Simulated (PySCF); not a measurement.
# RbCl (SMILES [Cl][Rb]) at PBE0/STO-3G

What is the vertical ionisation energy of RbCl at PBE0/STO-3G? 

The calculation is run with PySCF 2.14.0.

9 further runs of the same task are left out: 2 that didn't finish, 7 set aside as unsound or not needed.

## Step 1: The structure to begin with

RbCl has 2 atoms, charge 0, and is taken as a singlet. SMILES: `[Cl][Rb]`. The coordinates come from a PBE0-D4/def2-TZVP relaxation.

Bond lengths: Cl1–Rb2 2.844 Å.

## Step 2: A single-point energy at PBE0/STO-3G

The input, input.py:

```python
from pyscf import gto, dft

mol = gto.M(
    atom=[
    ('Cl', (0.000000, 0.000000, -0.064480)),
    ('Rb', (-0.000000, -0.000000, 2.779300)),
],
    max_memory=1860,
    verbose=3,
    charge=0,
    basis='sto-3g',
)

mf = dft.RKS(mol)
mf.xc = 'pbe0'
mf.grids.level = 5
mf.conv_tol = 1e-10
mf.kernel()
if not mf.converged:
    mf = mf.newton().run(mf.mo_coeff, mf.mo_occ)

e_tot = mf.e_tot
print(f'total energy: {e_tot:.8f} hartree')
```

On the command line:

```bash
$ OMP_NUM_THREADS=1 python input.py
```

Output:

```text
converged SCF energy = -3363.9828376584
total energy: -3363.98283766 hartree
```

It took 2.1 s on 1 thread of Arm Neoverse V1, shared host; peak memory 0.22 GiB.

## Step 3: The doublet cation, same level

The input, geometry.xyz:

```xyz
2
ClRb
Cl     0.000000     0.000000    -0.064480
Rb     0.000000     0.000000     2.779300
```

The input, input.py:

```python
from pyscf import gto, dft

mol = gto.Mole()
mol.atom = 'geometry.xyz'
mol.spin = 1
mol.verbose = 4
mol.charge = 1
mol.basis = 'sto-3g'
mol.max_memory = 1860
mol.build()

myscf = dft.UKS(mol)
myscf.xc = 'pbe0'
myscf.grids.level = 5
myscf.conv_tol = 1e-10
myscf.kernel()
if not myscf.converged:
    myscf = myscf.newton().run(myscf.mo_coeff, myscf.mo_occ)

etot = myscf.e_tot
print(f'total energy: {etot:.8f} hartree')
```

On the command line:

```bash
$ OMP_NUM_THREADS=1 python input.py
```

Output:

```text
PySCF version 2.14.0

[INPUT] num. atoms = 2
[INPUT] num. electrons = 53
[INPUT] charge = 1
[INPUT] spin (= nelec alpha-beta = 2S) = 1
[INPUT] symmetry False subgroup None
[INPUT] Mole.unit = angstrom
[INPUT] Symbol           X                Y                Z      unit          X                Y                Z       unit  Magmom
[INPUT]  1 Cl     0.000000000000   0.000000000000  -0.064480000000 AA    0.000000000000   0.000000000000  -0.121849540512 Bohr   0.0
[INPUT]  2 Rb     0.000000000000   0.000000000000   2.779300000000 AA    0.000000000000   0.000000000000   5.252115818004 Bohr   0.0

nuclear repulsion = 117.045786125748
number of shells = 15
number of NR pGTOs = 93
number of NR cGTOs = 31
basis = sto-3g
ecp = {}

******** <class 'pyscf.dft.uks.UKS'> ********
method = UKS
initial guess = minao
damping factor = 0
level_shift factor = 0
DIIS = <class 'pyscf.scf.diis.CDIIS'>
diis_start_cycle = 1
diis_space = 8
diis_damp = 0
SCF conv_tol = 1e-10
SCF conv_tol_grad = None
SCF max_cycles = 50
direct_scf = True
direct_scf_tol = 1e-13
number electrons alpha = 27  beta = 26
XC library pyscf.dft.libxc version 7.0.0
    S. Lehtola, C. Steigemann, M. J.T. Oliveira, and M. A.L. Marques.,  SoftwareX 7, 1–5 (2018)
XC functionals = pbe0
radial grids:
    Treutler-Ahlrichs [JCP 102, 346 (1995); DOI:10.1063/1.469408] (M4) radial grids

becke partition: Becke, JCP 88, 2547 (1988); DOI:10.1063/1.454033
pruning grids: <function nwchem_prune>
grids dens level: 5
symmetrized grids: False
atomic radii adjust function: <function treutler_atomic_radii_adjust>
small_rho_cutoff = 0
Set gradient conv threshold to 1e-05
tot grids = 90376
init E= -3359.1116949486
[... the frontier-level lines of each cycle are left out ...]


cycle= 1 E= -3363.7686419516  delta_E= -4.66  |g|= 0.149  |ddm|= 1.33
cycle= 2 E= -3363.77723232314  delta_E= -0.00859  |g|= 0.0482  |ddm|= 0.285
cycle= 3 E= -3363.77865591049  delta_E= -0.00142  |g|= 0.00323  |ddm|= 0.0851
cycle= 4 E= -3363.77866273155  delta_E= -6.82e-06  |g|= 4.28e-05  |ddm|= 0.00556
cycle= 5 E= -3363.77866273486  delta_E= -3.31e-09  |g|= 2.36e-06  |ddm|= 0.000189
cycle= 6 E= -3363.77866273487  delta_E= -7.73e-12  |g|= 9.53e-08  |ddm|= 1.16e-05
Extra cycle  E= -3363.77866273487  delta_E= 4.55e-13  |g|= 1.92e-08  |ddm|= 2.84e-07
converged SCF energy = -3363.77866273487  <S^2> = 0.75012253  2S+1 = 2.0001225
total energy: -3363.77866273 hartree
```

Run time: 2.8 s. Hardware: 1 thread of Arm Neoverse V1, shared host; peak memory 0.22 GiB.

## Step 4: Results

Level: PBE0/STO-3G.

| quantity | value |
| --- | --- |
| singlet RbCl: total energy | -3363.98284 Eh |
| singlet RbCl: dipole moment | 10.73 D |
| singlet RbCl: HOMO energy | -1.54 eV |
| singlet RbCl: LUMO energy | 3.39 eV |
| singlet RbCl: HOMO–LUMO gap | 4.93 eV |
| doublet cation: total energy | -3363.77866 Eh |
| doublet cation: HOMO energy (highest over α and β) | -13.01 eV |
| doublet cation: LUMO energy (lowest over α and β) | -9.79 eV |
| doublet cation: ⟨S²⟩ | 0.750 |
| vertical ionisation energy (to the doublet cation) | 5.556 eV |

**Reading.** The vertical ionisation energy comes to 5.56 eV (128 kcal/mol). The negative HOMO energy of the first species, 1.54 eV, lies 4.02 eV below that difference. In a minimal basis such a difference can be off by several eV, whatever the method. Relativity is left out (singlet RbCl) although the molecule holds a heavy atom. Relativity is left out (doublet cation) although the molecule holds a heavy atom.
